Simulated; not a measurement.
# SrPd3O4: from the listed structure to its properties, part 3 of 3

The task, for SrPd3O4: find the equilibrium cell and compute bands, density of states and charges.

DFT r2SCAN, scalar-relativistic, plane waves, PAW. Earlier steps stand in the parts before.

## 4. Electronic structure at the relaxed geometry

File input.yaml:

```yaml
crystal:
  lattice:
    - [5.8442938369, 0.0, 0.0]
    - [0.0, 5.8442938369, 0.0]
    - [0.0, 0.0, 5.8442938369]
  atoms:
    - { symbol: Sr, position: [0.0, 0.0, 0.0] }
    - { symbol: Sr, position: [0.5, 0.5, 0.5] }
    - { symbol: Pd, position: [0.25, 0.0, 0.5] }
    - { symbol: Pd, position: [0.5, 0.75, 0.0] }
    - { symbol: Pd, position: [0.75, 0.0, 0.5] }
    - { symbol: Pd, position: [0.5, 0.25, 0.0] }
    - { symbol: Pd, position: [0.0, 0.5, 0.75] }
    - { symbol: Pd, position: [0.0, 0.5, 0.25] }
    - { symbol: O, position: [0.25, 0.25, 0.25] }
    - { symbol: O, position: [0.25, 0.75, 0.75] }
    - { symbol: O, position: [0.75, 0.75, 0.25] }
    - { symbol: O, position: [0.75, 0.25, 0.75] }
    - { symbol: O, position: [0.75, 0.75, 0.75] }
    - { symbol: O, position: [0.75, 0.25, 0.25] }
    - { symbol: O, position: [0.25, 0.25, 0.75] }
    - { symbol: O, position: [0.25, 0.75, 0.25] }
basis:
  ecutwfc: 500
kpoints:
  mp_grid: { grid: [6, 6, 6] }
  band_path:
    path:
      - [[0.0, 0.0, 0.0], [0.0, 0.5, 0.0], [0.5, 0.5, 0.0], [0.0, 0.0, 0.0], [0.5, 0.5, 0.5], [0.0, 0.5, 0.0]]
      - [[0.5, 0.5, 0.5], [0.5, 0.5, 0.0]]
    npoints: 10
hamiltonian:
  xc: r2scan
scf:
  occupations: { method: gaussian, width: 0.1 }
  n_extra_bands: 40
output:
  forces: true
  stress: true
  eigenvalues: true
  populations: true
  dos: { projected: true, de: 0.02, nscf_kmesh: { grid: [9, 9, 9] } }
  bader: false
  write_density: true
  write_potential: true
  elf: true
  volumetric_format: npy
```

Started as:

```console
> dft run input.yaml --threads 8 --pin off --max-ram 22528MiB --backend cpu --events-out ev --progress --plain --runs-dir out
```

The log of the run:

```text
Warning: RAYON_NUM_THREADS=8 ignored (pool sized by the plan → 8); use --threads N
scf.n_extra_bands = 40 over 88 filled bands (N_el = 176.0): the run solves 128 bands
Engine: dft, x86_64-unknown-linux-gnu
Pseudopotentials: kind: paw
Pseudopotential: Sr, paw, valence charge 10, recommended cutoff 500 eV (meta_gga), Sr.paw
Pseudopotential: Pd, paw, valence charge 18, recommended cutoff 500 eV (meta_gga), Pd.paw
Pseudopotential: O, paw, valence charge 6, recommended cutoff 500 eV (meta_gga), O.paw
Functional definition: r2SCAN
  parameter k0 = 0.174
  parameter k1 = 0.065
  parameter a1 = 4.9479
  exchange = r2scan_x(k0 = k0, k1 = k1, a1 = a1)
  correlation = r2scan_c
Crystal: 16 atoms, lattice volume = 199.616 Å³
Basis set: ecut = 500 eV, 5041 PW (Γ), exchange–correlation on 180×180×180 points (64 copies of the dense FFT grid, shifted against one another)
Bands: 128, of which v1, the nominal top of the filled ones, is band 88 counted from 1 (87 counted from 0)
Symmetry: 48 space group operations
Space group: Pm-3n (ITA 223), of the structure as read, at distance tolerance 5.8e-5 Å
k-points: 20 of 216
Non-local potential: Sr, projectors of the file, l = 0: 3, l = 1: 2, l = 2: 2
Non-local potential: Pd, projectors of the file, l = 0: 2, l = 1: 2, l = 2: 2, l = 3: 1
Non-local potential: O, projectors of the file, l = 0: 2, l = 1: 2, l = 2: 1
PAW form: soft (Blöchl's): semilocal exchange-correlation on the pseudo side does not see the compensation charge
PAW frozen core: Sr, regenerated for the run's functional (the file was generated under x = pbe(κ = 0.804, μ = 0.2195149727645171), c = pbe(β = 0.06672455060314922))
PAW frozen core: Pd, regenerated for the run's functional (the file was generated under x = pbe(κ = 0.804, μ = 0.2195149727645171), c = pbe(β = 0.06672455060314922))
PAW frozen core: O, regenerated for the run's functional (the file was generated under x = pbe(κ = 0.804, μ = 0.2195149727645171), c = pbe(β = 0.06672455060314922))
PAW one-centre angular grid: Sr, 302 points (default); XC on 160 Gauss nodes
PAW one-centre angular grid: Pd, 590 points (default); XC on 160 Gauss nodes
PAW one-centre angular grid: O, 302 points (default); XC on 160 Gauss nodes
Initial density: superposition of atomic densities (neutral atoms: chi_scale 0, normalization atom), corrected by the library's trained network
Initial wavefunctions: pseudopotential atomic-orbital guess
Functional: x = r2scan, c = r2scan; τ floored in thin density (d = 2e-4 eV/Å³)
SCF iter   1: F=—  HF=-53573.259815 eV  |F-HF|=—  |Δ(HF+E_count)|=         —  Δρ=1.33e-2  dr2=1.97e-1  dr2_τ=7.42e-1  ethr=1.77e-3  ⟨swp⟩=6.0  Hψ=10958  notcnv=0  defer=312
preconditioner: auto → Kerker (q_TF=auto, 2.672 Å⁻¹)  [metal: Δε(μ)=0.029 eV  Ē_g=16.171 eV  σ=0.100 eV  W_gap=0.16  n_scr=80 (ndim 8)  ℏωp=29.3 eV  f_vac=0.000  D(μ)=2.39/eV (n_scr^D=6)]
SCF iter   2: F=—  HF=-53573.568430 eV  |F-HF|=—  |Δ(HF+E_count)|=   3.09e-1  Δρ=7.06e-3  dr2=3.99e-2  dr2_τ=7.39e-3  ethr=1.12e-4  ⟨swp⟩=2.0  Hψ=4332  notcnv=0  defer=668
SCF iter   3: F=—  HF=-53573.569274 eV  |F-HF|=—  |Δ(HF+E_count)|=   8.44e-4  Δρ=2.10e-3  dr2=7.99e-3  dr2_τ=6.55e-4  ethr=2.27e-5  ⟨swp⟩=1.0  Hψ=1892  notcnv=0  defer=668
SCF iter   4: F=—  HF=-53573.568163 eV  |F-HF|=—  |Δ(HF+E_count)|=   1.11e-3  Δρ=5.53e-4  dr2=4.72e-4  dr2_τ=5.42e-5  ethr=4.54e-6  ⟨swp⟩=2.0  Hψ=2864  notcnv=0  defer=668
SCF iter   5: F=—  HF=-53573.568291 eV  |F-HF|=—  |Δ(HF+E_count)|=   1.28e-4  Δρ=2.08e-4  dr2=8.06e-5  dr2_τ=9.63e-6  ethr=2.68e-7  ⟨swp⟩=2.0  Hψ=2948  notcnv=0  defer=668
SCF iter   6: F=—  HF=-53573.568125 eV  |F-HF|=—  |Δ(HF+E_count)|=   1.66e-4  Δρ=6.92e-5  dr2=6.31e-6  dr2_τ=4.68e-7  ethr=4.58e-8  ⟨swp⟩=2.0  Hψ=2974  notcnv=0  defer=668
SCF iter   7: F=—  HF=-53573.568126 eV  |F-HF|=—  |Δ(HF+E_count)|=   8.51e-7  Δρ=1.86e-5  dr2=1.13e-6  dr2_τ=5.47e-8  ethr=3.58e-9  ⟨swp⟩=2.0  Hψ=2891  notcnv=0  defer=668
SCF iter   8: F=—  HF=-53573.568126 eV  |F-HF|=—  |Δ(HF+E_count)|=   1.44e-7  Δρ=5.06e-6  dr2=1.43e-7  dr2_τ=3.61e-9  ethr=6.43e-10  ⟨swp⟩=2.0  Hψ=2828  notcnv=0  defer=668
SCF iter   9: F=-53573.568126 eV  HF=-53573.568126 eV  |F-HF|=4.84e-9  |Δ(HF+E_count)|=   3.89e-8  Δρ=1.65e-6  dr2=1.15e-8  dr2_τ=2.87e-10  ethr=5.68e-11  ⟨swp⟩=16.7  Hψ=21497  notcnv=0
SCF 1 converged in 9 iterations: F = -53573.568126 eV  dr2 = 1.15e-8
NSCF: frozen V_eff on 62 k-points
NSCF: frozen V_eff on 35 k-points
SCF converged after 9 iterations
Free energy (F): -53573.568126 eV
Harris-Foulkes:  -53573.568126 eV  (|F-HF|=4.84e-9)
Internal energy: -53573.555881 eV  (E = F + TS)
E sigma→0 (E₀):  -53573.562004 eV
Entropy (-TS):   -0.012245 eV (-0.765 meV/atom)
Fermi energy:    13.462021 eV
--- Per-component energies (eV) ---
  E_band       = -1533.097733
  E_kinetic    = 4977.570731
  E_local      = -16653.873946  (includes V_loc(G=0)·N_el)
  E_nonlocal   = 2093.569355
  E_hartree    = 6458.346068
  E_xc         = -1873.249621
  E_vxc        = -2587.852220  (∫ρ·V_xc dr)
  E_paw        = -29336.507525  (= ΣΔE_a)
  E_vpaw       = -2451.886810  (= ΣTr[D̂ρ^β])
  E_aug_tail   = 0.008805  (compensation charges beyond the density's cutoff)
  E_vtau       = 172.672122  (kinetic-family band-sum trace: ∫τ·v_τ [+ j·A + Jᵃ·Aᵃ] dr)
  E_ewald      = -19236.159628
  E_core_change = -3.260120  (= ΣΔE_core)
  E_smearing   = -0.012245  (= −TS)
  E_closure    = 0.000000  (closes the sum)
  Σ components = -53573.568126   (vs F -53573.568126, Δ=0.00e0)
--- Forces (eV/Å), atoms counted from 1 ---
  atom   1  Sr     0.00000000     0.00000000     0.00000000
  atom   2  Sr     0.00000000    -0.00000000     0.00000000
  atom   3  Pd     0.00000000     0.00000000     0.00000000
  atom   4  Pd    -0.00000000     0.00000000     0.00000000
  atom   5  Pd     0.00000000    -0.00000000     0.00000000
  atom   6  Pd     0.00000000     0.00000000     0.00000000
  atom   7  Pd     0.00000000     0.00000000     0.00000000
  atom   8  Pd     0.00000000     0.00000000    -0.00000000
  atom   9  O     -0.00000000    -0.00000000    -0.00000000
  atom  10  O      0.00000000    -0.00000000    -0.00000000
  atom  11  O      0.00000000    -0.00000000     0.00000000
  atom  12  O      0.00000000    -0.00000000     0.00000000
  atom  13  O     -0.00000000     0.00000000     0.00000000
  atom  14  O      0.00000000    -0.00000000    -0.00000000
  atom  15  O     -0.00000000    -0.00000000    -0.00000000
  atom  16  O      0.00000000     0.00000000     0.00000000
  max |Σ_I F_I| component: 1.01e-17 eV/Å
--- Stress (GPa, compression-positive) ---
        0.018827       0.000000       0.000000
        0.000000       0.018827       0.000000
        0.000000       0.000000       0.018827
  P = ⅓ Tr σ = 0.0188 GPa (0.188 kbar)
--- Band table (eV; the first three rows and the last of 20) ---
  k-point 0: bands = ["-73.6813", "-73.6800", "-73.6800", "-73.6725", "-73.6725", "-73.6725", "-38.7678", "-38.7678", "-38.7678", "-38.7529", "-38.7529", "-38.7529", "-38.7494", "-38.7494", "-38.7494", "-38.7449", "-38.7449", "-38.7449", "-38.2285", "-38.2285", "-38.2237", "-38.1133", "-38.1133", "-38.1133", "-20.7334", "-20.7190", "-6.7237", "-6.5172", "-6.5172", "-6.5172", "-5.9839", "-5.9427", "-5.9427", "-5.9427", "-2.4872", "-2.4872", "-2.4872", "-1.7156", "-1.7156", "-1.7156", "6.3053", "6.3053", "7.0526", "7.0526", "7.0526", "7.0627", "7.1717", "7.1717", "7.6706", "7.6706", "7.6706", "8.0015", "8.0015", "8.0015", "8.7160", "8.7160", "8.7160", "9.4884", "9.4884", "9.4923", "9.8291", "9.8291", "9.8291", "10.4661", "10.4661", "10.4661", "10.5124", "10.5124", "10.5124", "10.7625", "10.7625", "10.7625", "10.7741", "10.7741", "11.0391", "11.4457", "11.4457", "11.4457", "12.2949", "12.2949", "12.2949", "12.5018", "12.5018", "12.5018", "12.6395", "12.6977", "13.5484", "13.5484", "13.5484", "15.3606", "15.3606", "15.3606", "15.9741", "15.9741", "16.2415", "16.5341", "16.5341", "20.2650", "20.2650", "20.3066", "20.9994", "20.9994", "20.9994", "21.3645", "21.3645", "21.3645", "23.0032", "23.0032", "23.8761", "23.8761", "24.2139", "24.2139", "24.2139", "24.7766", "26.1068", "26.1068", "26.1068", "26.2637", "26.2637", "26.2637", "27.0278", "27.0278", "27.0278", "29.2182", "29.2182", "29.2182", "29.2489", "29.2673"]
  k-point 1: bands = ["-73.6811", "-73.6801", "-73.6796", "-73.6730", "-73.6725", "-73.6725", "-38.7679", "-38.7679", "-38.7666", "-38.7535", "-38.7535", "-38.7524", "-38.7506", "-38.7482", "-38.7482", "-38.7454", "-38.7453", "-38.7453", "-38.2283", "-38.2262", "-38.2187", "-38.1210", "-38.1133", "-38.1133", "-20.7323", "-20.7199", "-6.7131", "-6.5343", "-6.4945", "-6.4945", "-5.9812", "-5.9757", "-5.9757", "-5.9456", "-2.4386", "-2.4299", "-2.4299", "-1.7714", "-1.7628", "-1.7628", "6.3407", "6.4045", "6.9551", "7.0141", "7.0141", "7.0724", "7.1231", "7.2806", "7.6251", "7.6251", "7.8660", "7.9346", "8.2146", "8.2146", "8.5965", "8.5965", "8.7550", "9.3623", "9.4955", "9.5236", "9.7281", "9.7281", "9.8316", "10.2645", "10.3323", "10.3323", "10.4980", "10.6723", "10.6723", "10.7167", "10.8108", "10.8376", "10.8525", "10.8525", "10.9662", "11.5277", "11.5277", "11.5491", "12.0874", "12.2678", "12.2678", "12.4418", "12.4418", "12.4841", "12.6494", "12.9472", "13.0940", "13.5155", "13.5155", "15.1713", "15.3136", "15.3136", "15.9809", "15.9866", "16.4898", "16.7803", "16.9642", "19.6630", "20.1393", "20.3079", "20.9248", "21.1378", "21.1378", "21.5046", "21.5046", "21.5864", "22.5377", "23.1372", "23.7291", "24.0361", "24.1421", "24.1421", "24.2671", "24.8740", "25.9301", "25.9301", "26.2401", "26.2401", "26.3381", "26.9252", "26.9252", "26.9700", "27.0625", "29.1303", "29.1303", "29.4370", "29.4370", "29.4532"]
  k-point 2: bands = ["-73.6808", "-73.6803", "-73.6784", "-73.6745", "-73.6725", "-73.6725", "-38.7683", "-38.7683", "-38.7632", "-38.7540", "-38.7539", "-38.7539", "-38.7510", "-38.7469", "-38.7469", "-38.7469", "-38.7459", "-38.7459", "-38.2277", "-38.2262", "-38.1985", "-38.1419", "-38.1134", "-38.1134", "-20.7294", "-20.7222", "-6.6820", "-6.5789", "-6.4389", "-6.4389", "-6.0516", "-6.0516", "-5.9738", "-5.9531", "-2.3041", "-2.2786", "-2.2786", "-1.9200", "-1.8941", "-1.8941", "6.4254", "6.5304", "6.9293", "6.9293", "6.9669", "7.0236", "7.1105", "7.5979", "7.7077", "7.7077", "7.7513", "8.2326", "8.2427", "8.2427", "8.6774", "8.6774", "8.7680", "8.7880", "9.5191", "9.5569", "9.5786", "9.5786", "9.8876", "10.0146", "10.0146", "10.4678", "10.4843", "10.4904", "10.6578", "10.8630", "10.8630", "10.8854", "11.0312", "11.0949", "11.0949", "11.6728", "11.7181", "11.7181", "11.8831", "12.1137", "12.2255", "12.2255", "12.2812", "12.2812", "12.4852", "12.6323", "13.4281", "13.4281", "13.4612", "14.6792", "15.2244", "15.2244", "16.0058", "16.0112", "17.1003", "17.4229", "17.7216", "18.7523", "19.8062", "20.1264", "20.5365", "21.3687", "21.3687", "21.6647", "21.9071", "21.9071", "22.1529", "23.2893", "23.5485", "23.5570", "24.0054", "24.0054", "25.2973", "25.3131", "25.3131", "25.5843", "26.3410", "26.3410", "26.5810", "26.7816", "26.7816", "26.9092", "28.0397", "29.0665", "29.0665", "29.3638", "29.7425", "29.7425"]
  k-point 19: bands = ["-73.6765", "-73.6765", "-73.6765", "-73.6765", "-73.6765", "-73.6765", "-38.7664", "-38.7664", "-38.7537", "-38.7537", "-38.7537", "-38.7537", "-38.7537", "-38.7537", "-38.7475", "-38.7475", "-38.7475", "-38.7475", "-38.1703", "-38.1703", "-38.1703", "-38.1703", "-38.1703", "-38.1703", "-20.7246", "-20.7246", "-6.4251", "-6.4251", "-6.4251", "-6.4251", "-6.4251", "-6.4251", "-5.8470", "-5.8470", "-2.0852", "-2.0852", "-2.0852", "-2.0852", "-2.0852", "-2.0852", "6.6143", "6.6143", "6.6143", "6.6143", "6.6143", "6.6143", "8.3857", "8.3857", "8.3857", "8.3857", "8.3857", "8.3857", "8.6200", "8.6200", "8.6200", "8.6200", "8.7947", "8.7947", "8.9788", "8.9788", "8.9788", "8.9788", "8.9788", "8.9788", "10.7100", "10.7100", "10.7100", "10.7100", "10.7100", "10.7100", "11.5625", "11.5625", "11.5625", "11.5625", "11.6642", "11.6642", "11.6642", "11.6642", "11.6642", "11.6642", "12.0262", "12.0262", "12.0262", "12.0262", "12.0262", "12.0262", "12.1031", "12.1031", "14.5400", "14.5400", "14.5400", "14.5400", "14.5400", "14.5400", "19.7451", "19.7451", "19.7451", "19.7451", "19.7451", "19.7451", "20.5031", "20.5031", "20.5031", "20.5031", "22.6746", "22.6746", "22.8750", "22.8750", "22.8750", "22.8750", "22.8750", "22.8750", "26.4199", "26.4199", "26.4199", "26.4199", "26.4199", "26.4199", "27.9336", "27.9336", "27.9336", "27.9336", "27.9336", "27.9336", "30.4010", "30.4010", "30.4010", "30.4010"]
--- Löwdin populations: 16 sites ---
  site symbol       q [e]
     0     Sr      8.5289
     1     Sr      8.5289
     2     Pd     16.7680
     3     Pd     16.7680
     4     Pd     16.7680
     5     Pd     16.7680
     6     Pd     16.7680
     7     Pd     16.7680
     8      O      7.0470
     9      O      7.0470
    10      O      7.0470
    11      O      7.0470
    12      O      7.0470
    13      O      7.0470
    14      O      7.0470
    15      O      7.0470
  spilling = 0.011127 (of n_electrons = 176.000000)
```

Wall time 26 s (8 threads of Intel Xeon Platinum 8488C (Sapphire Rapids), shared host); peak memory 2.4 GiB.

By site:

```csv
atom,Löwdin electrons
Sr1,8.53
Sr2,8.53
Pd3,16.77
Pd4,16.77
Pd5,16.77
Pd6,16.77
Pd7,16.77
Pd8,16.77
O9,7.05
O10,7.05
O11,7.05
O12,7.05
O13,7.05
O14,7.05
O15,7.05
O16,7.05
```

The Löwdin counts miss 1.96 of the 176 electrons, which the atomic orbitals do not span, so they are no charges.

bands.tsv at the labelled points (eV, zero at the Fermi level; the bands nearest the Fermi level):

```tsv
point	band 85	band 86	band 87	band 88	band 89	band 90	band 91	band 92
Γ	-0.82	-0.76	0.09	0.09	0.09	1.90	1.90	1.90
X	-0.93	-0.93	-0.09	-0.09	0.60	0.60	1.72	1.72
M	-1.01	-0.79	-0.74	-0.72	0.42	0.86	1.41	1.70
Γ	-0.82	-0.76	0.09	0.09	0.09	1.90	1.90	1.90
R	-1.44	-1.44	-1.36	-1.36	1.08	1.08	1.08	1.08
X	-0.93	-0.93	-0.09	-0.09	0.60	0.60	1.72	1.72
R	-1.44	-1.44	-1.36	-1.36	1.08	1.08	1.08	1.08
M	-1.01	-0.79	-0.74	-0.72	0.42	0.86	1.41	1.70
```

Counts of states by energy window (eV from the Fermi level), total and by projection:

```
from  to  total  Pd 4d  O 2p
  -7  -6  14.95   5.51  9.05
  -6  -5  11.41   3.71  7.19
  -5  -4  13.30   4.25  8.46
  -4  -3  12.10   5.92  5.70
  -3  -2  18.91  15.65  2.75
  -2  -1  18.12  12.15  5.31
  -1   0   6.90   4.45  1.95
   0   1   3.27   1.94  0.99
   1   2   5.52   2.85  2.23
   2   3   3.21   1.53  1.56
   3   4   0.86   0.06  0.04
   4   5   2.97   0.16  0.21
   5   6   3.95   0.20  0.36
```

A further 80 or so states lie below the table's range.

Density in a lattice plane of the grid's cell (edges 5.84 and 5.84 Å, at 0.250 of the third edge), which holds Pd and O.

Values in e/Å³, 12 rows by 12 columns:
```
 0.09  0.11  0.23  0.40  0.55  3.28  8.58  3.28  0.55  0.40  0.23  0.11
 0.12  0.27  1.25  2.95  1.33  0.55  0.71  0.55  1.33  2.95  1.25  0.27
 0.14  0.40  2.95  7.01  2.95  0.40  0.14  0.40  2.95  7.01  2.95  0.40
 0.11  0.23  1.13  2.95  1.25  0.23  0.08  0.23  1.25  2.95  1.13  0.23
 0.06  0.09  0.23  0.40  0.27  0.11  0.07  0.11  0.27  0.40  0.23  0.09
 0.05  0.06  0.11  0.14  0.12  0.09  0.09  0.09  0.12  0.14  0.11  0.06
 0.06  0.09  0.23  0.40  0.27  0.11  0.07  0.11  0.27  0.40  0.23  0.09
 0.11  0.23  1.13  2.95  1.25  0.23  0.08  0.23  1.25  2.95  1.13  0.23
 0.14  0.40  2.95  7.01  2.95  0.40  0.14  0.40  2.95  7.01  2.95  0.40
 0.12  0.27  1.25  2.95  1.33  0.55  0.71  0.55  1.33  2.95  1.25  0.27
 0.09  0.11  0.23  0.40  0.55  3.28  8.58  3.28  0.55  0.40  0.23  0.11
 0.09  0.07  0.08  0.14  0.71  8.58 13.66  8.58  0.71  0.14  0.08  0.07
```
Columns run along the first of these edges and rows up along the second, over one cell in 12 and 12 even steps from the bottom left corner. Atoms in the plane (fractional): Pd at (0.50, 0.00), O at (0.25, 0.25), O at (0.75, 0.75), O at (0.75, 0.25), O at (0.25, 0.75).

ELF in the same plane.

Ten even steps from ' ' (0.02) to '@' (0.84):
```
        ........::==++++==++++==::........      
      ::++####++::..--++##++--..::++####++::    
    ::**@@@@@@@@##--..--++--..--##@@@@@@@@**::  
  ..==%%@@%%##%%@@##--......--##@@%%##%%@@%%==..
  ..==%%@@**==**@@%%==..  ..==%%@@**==**@@%%==..
  ..--##@@%%##%%@@%%++..  ..++%%@@%%##%%@@##--..
    ::++##%%@@@@@@**--      --**@@@@@@%%##++::  
      ::==**##**++::          ::++**##**==::    
        ..........              ..........      
                                                
        ..........              ..........      
      ::==**##**++::          ::++**##**==::    
    ::++##%%@@@@@@**--      --**@@@@@@%%##++::  
  ..--##@@%%##%%@@%%++..  ..++%%@@%%##%%@@##--..
  ..==%%@@**==**@@%%==..  ..==%%@@**==**@@%%==..
  ..==%%@@%%##%%@@##--......--##@@%%##%%@@%%==..
    ::**@@@@@@@@##--..--++--..--##@@@@@@@@**::  
      ::++####++::..--++##++--..::++####++::    
        ........::==++++==++++==::........      
              ..--****==::==****--..            
```
Columns run along the first of these edges and rows up along the second, over one cell in 24 and 20 even steps from the bottom left corner. Atoms in the plane (fractional): Pd at (0.50, 0.00), O at (0.25, 0.25), O at (0.75, 0.75), O at (0.75, 0.25), O at (0.25, 0.75).

Both are smooth fields of the valence electrons: close to the nuclei they are not physical.

Maxima of ELF outside the ion cores: 0.87 in the shell around O, 0.6 Å from O.

## 5. What came out

This closing draws on all 3 parts. Changes of volume or cell count from the first structure of part 1.

```
                                                               quantity                                                                      value
                                                           relaxed cell  a = 5.844 Å, b = 5.844 Å, c = 5.844 Å, α = 90.00°, β = 90.00°, γ = 90.00°
                                                   space group (0.01 Å)                                                            Pm-3n (No. 223)
                                                                 volume                                                              12.48 Å³/atom
formation energy (elements from runs with the same settings, not shown)                                                              -1.31 eV/atom
                                                                    gap                                                               none (metal)
                                              states at the Fermi level                                                       0.45 per eV per cell
```

The cell grew by 0.9 % in volume on relaxing. A measured lattice constant a of SrPd3O4 is 5.826 Å (powder; quoted in “Bonding and Electronic Nature of the Anionic Framework in LaPd3S4”, 2022, arxiv:2207.03387); the calculated 5.844 Å misses it by +0.3 %. That is the cell relaxed with r2SCAN, without thermal expansion or zero-point motion. Bands cross the Fermi level: a metal at this level of theory. Of the projected weight within 0.25 eV of the Fermi level, the largest part is Pd 4d (76 %). A measured gap of SrPd3O4 is 0.22 eV (from transport; ceramic; quoted in “Electron-phonon coupling in APd3O4: A = Ca, Sr, and Sr0.85Li0.15”, 2020, arxiv:2010.08813); the calculated 0.00 eV misses it by -0.22 eV. It is a Kohn-Sham gap, without temperature or zero-point motion. SrPd3O4 is measured to have a gap, so the metal found with r2SCAN is a failure of that level.
